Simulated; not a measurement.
# In3Cu (Pm-3m): reference runs

How does In3Cu come out in PBEsol? The cell is run as given and disturbed.

Program: an electronic-structure code. These are calculated values, not measurements. Logs are shortened: lines on timing, memory, paths and dates and some standing lists are left out, and cuts for length are marked.

### 1 The structure

The structure is cubic, space group Pm-3m (No. 221). Conventional cell: a = 4.483 Å, b = 4.483 Å, c = 4.483 Å, α = 90.00°, β = 90.00°, γ = 90.00°. In (site symmetry 4/mmm) has 8 In at 3.17 Å and 4 Cu at 3.17 Å as nearest neighbours. Cu (site symmetry m-3m) has 12 In at 3.17 Å as nearest neighbours.

The cell comes from a database or a generator and needn't be the stable form of this composition.

### 2 Single point, PBEsol

File input.yaml:

```yaml
crystal:
  lattice:
    - [4.482767, 0.0, 0.0]
    - [0.0, 4.482767, 0.0]
    - [0.0, 0.0, 4.482767]
  atoms:
    - { symbol: In, position: [0.5, 0.5, 0.0] }
    - { symbol: In, position: [0.5, 0.0, 0.5] }
    - { symbol: In, position: [0.0, 0.5, 0.5] }
    - { symbol: Cu, position: [0.0, 0.0, 0.0] }
hamiltonian:
  xc: pbesol
  pseudopotentials: { kind: paw }
kpoints:
  mp_grid: { grid: [6, 6, 6] }
scf:
  occupations: { method: fermi_dirac, width: 0.05 }
output:
  forces: true
  stress: true
  eigenvalues: true
```

Potentials or basis: built-in PAW.

The run is started by

```bash
dft run input.yaml --threads 2 --pin off --max-ram 5632MiB --backend cpu --events-out ev --progress --plain --runs-dir out
```

Log:

```text
Warning: RAYON_NUM_THREADS=2 ignored (pool sized by the plan → 2); use --threads N
Engine: dft, x86_64-unknown-linux-gnu
Pseudopotentials: kind: paw
Pseudopotential: In, paw, valence charge 13, recommended cutoff 420 eV (normal), In.paw
Pseudopotential: Cu, paw, valence charge 19, recommended cutoff 420 eV (normal), Cu.paw
Functional definition: PBEsol
  exchange = pbesol_x
  correlation = pbesol_c
Crystal: 4 atoms, lattice volume = 90.082 Å³
Basis set: ecut = 420 eV, 1791 PW (Γ), exchange–correlation on 60×60×60 points (8 copies of the dense FFT grid, shifted against one another)
Bands: 35, of which v1, the nominal top of the filled ones, is band 29 counted from 1 (28 counted from 0)
Symmetry: 48 space group operations
Space group: Pm-3m (ITA 221), of the structure as read, at distance tolerance 4.5e-5 Å
k-points: 20 of 216
Non-local potential: In, projectors of the file, l = 0: 2, l = 1: 2, l = 2: 2, l = 3: 2
Non-local potential: Cu, projectors of the file, l = 0: 3, l = 1: 2, l = 2: 3, l = 3: 1
PAW form: soft (Blöchl's): semilocal exchange-correlation on the pseudo side does not see the compensation charge
PAW frozen core: In, regenerated for the run's functional, and the local potential with it (the file was generated under x = pbe(κ = 0.804, μ = 0.2195149727645171), c = pbe(β = 0.06672455060314922))
PAW frozen core: Cu, regenerated for the run's functional, and the local potential with it (the file was generated under x = pbe(κ = 0.804, μ = 0.2195149727645171), c = pbe(β = 0.06672455060314922))
PAW one-centre angular grid: In, 590 points (default); XC on 64 Gauss nodes
PAW one-centre angular grid: Cu, 590 points (default); XC on 64 Gauss nodes
Initial density: superposition of atomic densities (neutral atoms: chi_scale 0, normalization atom), corrected by the library's trained network
Initial wavefunctions: pseudopotential atomic-orbital guess
Functional: x = pbesol(κ = 0.804, μ = 0.12345679012345678), c = pbesol(β = 0.046)
SCF iter   1: F=—  HF=-23164.235327 eV  |F-HF|=—  |Δ(HF+E_count)|=         —  Δρ=9.12e-3  dr2=4.78e-2  ethr=1.77e-3  ⟨swp⟩=6.8  Hψ=2893  notcnv=0
preconditioner: auto → Kerker (q_TF=auto, 2.535 Å⁻¹)  [metal: Δε(μ)=0.007 eV  Ē_g=13.315 eV  σ=0.050 eV  W_gap=0.03  n_scr=26 (ndim 8)  ℏωp=27.7 eV  f_vac=0.000  D(μ)=2.10/eV (n_scr^D=18)]
SCF iter   2: F=—  HF=-23164.226465 eV  |F-HF|=—  |Δ(HF+E_count)|=   8.86e-3  Δρ=1.70e-3  dr2=2.46e-3  ethr=8.24e-5  ⟨swp⟩=2.0  Hψ=1096  notcnv=0  defer=14
SCF iter   3: F=—  HF=-23164.225598 eV  |F-HF|=—  |Δ(HF+E_count)|=   8.67e-4  Δρ=1.15e-3  dr2=1.20e-3  ethr=4.24e-6  ⟨swp⟩=2.2  Hψ=1154  notcnv=0  defer=14
SCF iter   4: F=—  HF=-23164.225296 eV  |F-HF|=—  |Δ(HF+E_count)|=   3.02e-4  Δρ=2.38e-4  dr2=7.39e-5  ethr=2.07e-6  ⟨swp⟩=2.2  Hψ=897  notcnv=0  defer=14
SCF iter   5: F=—  HF=-23164.225256 eV  |F-HF|=—  |Δ(HF+E_count)|=   4.01e-5  Δρ=1.03e-4  dr2=1.43e-5  ethr=1.27e-7  ⟨swp⟩=2.0  Hψ=848  notcnv=0  defer=14
SCF iter   6: F=—  HF=-23164.225253 eV  |F-HF|=—  |Δ(HF+E_count)|=   2.81e-6  Δρ=2.15e-5  dr2=8.10e-7  ethr=2.46e-8  ⟨swp⟩=2.0  Hψ=868  notcnv=0  defer=14
SCF iter   7: F=-23164.225253 eV  HF=-23164.225253 eV  |F-HF|=2.03e-8  |Δ(HF+E_count)|=   5.45e-8  Δρ=6.88e-6  dr2=4.69e-8  ethr=1.72e-10  ⟨swp⟩=7.7  Hψ=2956  notcnv=0
SCF 1 converged in 7 iterations: F = -23164.225253 eV  dr2 = 4.69e-8
SCF converged after 7 iterations
Free energy (F): -23164.225253 eV
Harris-Foulkes:  -23164.225253 eV  (|F-HF|=2.03e-8)
Internal energy: -23164.209445 eV  (E = F + TS)
E sigma→0 (E₀):  -23164.217349 eV
Entropy (-TS):   -0.015808 eV (-3.952 meV/atom)
Fermi energy:    10.889151 eV
--- Per-component energies (eV) ---
  E_band       = -503.058161
  E_kinetic    = 1025.508470
  E_local      = -8331.989961  (includes V_loc(G=0)·N_el)
  E_nonlocal   = 1502.381545
  E_hartree    = 3538.514276
  E_xc         = -728.852715
  E_vxc        = -413.711192  (∫ρ·V_xc dr)
  E_paw        = -13879.952181  (= ΣΔE_a)
  E_vpaw       = -1362.283385  (= ΣTr[D̂ρ^β])
  E_aug_tail   = 0.000366  (compensation charges beyond the density's cutoff)
  E_ewald      = -6290.733154
  E_core_change = 0.913910  (= ΣΔE_core)
  E_smearing   = -0.015808  (= −TS)
  E_closure    = -0.000000  (closes the sum)
  Σ components = -23164.225253   (vs F -23164.225253, Δ=0.00e0)
--- Forces (eV/Å), atoms counted from 1 ---
  atom   1  In     0.00000000     0.00000000     0.00000000
  atom   2  In     0.00000000    -0.00000000    -0.00000000
  atom   3  In     0.00000000     0.00000000     0.00000000
  atom   4  Cu     0.00000000     0.00000000    -0.00000000
  max |Σ_I F_I| component: 8.61e-29 eV/Å
--- Stress (GPa, compression-positive) ---
       -2.927422       0.000000       0.000000
        0.000000      -2.927422       0.000000
        0.000000       0.000000      -2.927422
  P = ⅓ Tr σ = -2.9274 GPa (-29.274 kbar)
--- Band table (eV; the first three rows and the last of 20) ---
  k-point 0: bands = ["-100.9586", "-58.5018", "-58.5018", "-58.5018", "-3.8952", "-3.8804", "-3.8804", "-3.8804", "-3.6533", "-3.6533", "-3.4194", "-3.4194", "-3.4194", "-3.3313", "-3.3313", "-3.1884", "-3.1421", "-3.1421", "-3.1421", "1.2888", "7.9829", "7.9829", "8.5573", "8.5573", "8.5573", "9.1460", "9.1460", "9.1460", "10.2552", "10.2552", "11.5085", "16.0310", "16.0310", "16.0310", "16.6232"]
  k-point 1: bands = ["-100.9586", "-58.5018", "-58.5018", "-58.5018", "-3.8725", "-3.8602", "-3.8388", "-3.8388", "-3.6463", "-3.6238", "-3.4273", "-3.4220", "-3.4220", "-3.3586", "-3.3305", "-3.2121", "-3.1962", "-3.1962", "-3.1421", "1.5068", "6.8494", "8.0513", "8.4306", "8.4306", "8.5568", "8.5842", "9.5340", "9.5340", "10.2579", "11.0707", "12.9444", "15.1575", "15.1624", "15.1624", "15.5695"]
  k-point 2: bands = ["-100.9586", "-58.5018", "-58.5018", "-58.5018", "-3.8560", "-3.7748", "-3.7227", "-3.7227", "-3.6292", "-3.5497", "-3.4440", "-3.4365", "-3.4365", "-3.4323", "-3.3304", "-3.3280", "-3.3280", "-3.2731", "-3.1421", "2.1557", "4.9740", "8.2041", "8.3027", "8.3027", "8.5558", "8.5685", "10.2659", "10.4273", "10.4273", "11.5434", "13.4240", "13.4240", "13.9900", "14.0486", "16.0420"]
  k-point 19: bands = ["-100.9585", "-58.5018", "-58.5018", "-58.5018", "-3.7516", "-3.7516", "-3.7516", "-3.7086", "-3.6508", "-3.6508", "-3.6508", "-3.4053", "-3.4053", "-3.4053", "-3.3534", "-3.3534", "-3.1877", "-3.1877", "-3.1877", "6.4345", "6.4345", "6.4345", "7.0739", "8.0865", "8.0865", "8.0865", "8.6217", "8.6217", "9.1171", "9.1171", "9.1171", "9.7655", "20.6794", "20.6794", "21.3175"]
```

It took 1.8 s on 2 threads of Intel Xeon Platinum 8488C (Sapphire Rapids), shared host; peak memory 0.45 GiB.

What came out:

* Free energy: -23164.2253 eV
* Pressure: -2.9 GPa
* Band gap on the k mesh: none (metal or under the smearing width)

Caveat: the PAW data sets come from PBE, with cores solved anew for the run's functional, which leaves a small shift of forces and pressure.

### 3 Single point, PBEsol (atoms moved at random, drawn with an rms of 0.05 Å)

File input.yaml:

```yaml
crystal:
  lattice:
    - [4.482767, 0.0, 0.0]
    - [0.0, 4.482767, 0.0]
    - [0.0, 0.0, 4.482767]
  atoms:
    - { symbol: In, position: [0.503466, 0.488862, 0.001053] }
    - { symbol: In, position: [0.497057, -0.00214, 0.495155] }
    - { symbol: In, position: [0.006247, 0.500511, 0.503221] }
    - { symbol: Cu, position: [-0.001253, -0.004069, 0.001847] }
hamiltonian:
  xc: pbesol
  pseudopotentials: { kind: paw }
kpoints:
  mp_grid: { grid: [6, 6, 6] }
scf:
  occupations: { method: fermi_dirac, width: 0.05 }
output:
  forces: true
  stress: true
  eigenvalues: true
```

Potentials or basis: built-in PAW.

The run is started by

```bash
dft run input.yaml --threads 2 --pin off --max-ram 5632MiB --backend cpu --events-out ev --progress --plain --runs-dir out
```

Wall time 10 s (2 threads of Intel Xeon Platinum 8488C (Sapphire Rapids), shared host); peak memory 0.58 GiB.

The run converged. Its results:

```
Free energy            : -23164.2221 eV
Pressure               : -2.9 GPa
Largest force          : 0.109 eV/Å
Band gap on the k mesh : none (metal or under the smearing width)
```

Forces on the atoms (eV/Å):
```
In   0.048  0.056 -0.040
In   0.073 -0.061  0.036
In  -0.109  0.010  0.004
Cu  -0.012 -0.004 -0.001
```

Levels at points of the mesh, in eV from the Fermi level:
| k point | band 26 | band 27 | band 28 | band 29 | band 30 | band 31 | band 32 | band 33 |
| --- | --- | --- | --- | --- | --- | --- | --- | --- |
| (0.00, 0.00, 0.00) | -1.75 | -1.74 | -1.74 | -0.63 | -0.63 | 0.62 | 5.14 | 5.15 |
| (0.00, 0.00, -0.50) | -2.30 | -0.62 | 0.55 | 0.56 | 1.05 | 1.19 | 1.20 | 2.38 |
| (0.00, -0.50, 0.00) | -2.30 | -0.62 | 0.55 | 0.56 | 1.05 | 1.19 | 1.20 | 2.38 |
| (0.00, -0.50, -0.50) | -2.30 | -2.21 | -2.10 | 2.30 | 2.42 | 2.97 | 3.00 | 3.06 |
| (-0.50, 0.00, 0.00) | -2.30 | -0.62 | 0.55 | 0.56 | 1.05 | 1.20 | 1.20 | 2.37 |
| (-0.50, 0.00, -0.50) | -2.30 | -2.21 | -2.10 | 2.32 | 2.38 | 2.95 | 3.00 | 3.08 |
| (-0.50, -0.50, 0.00) | -2.30 | -2.21 | -2.10 | 2.33 | 2.38 | 2.97 | 3.00 | 3.07 |
| (-0.50, -0.50, -0.50) | -2.80 | -2.27 | -2.27 | -1.77 | -1.77 | -1.77 | -1.13 | 9.79 |

Caveat: the PAW data sets come from PBE, with cores solved anew for the run's functional, which leaves a small shift of forces and pressure.
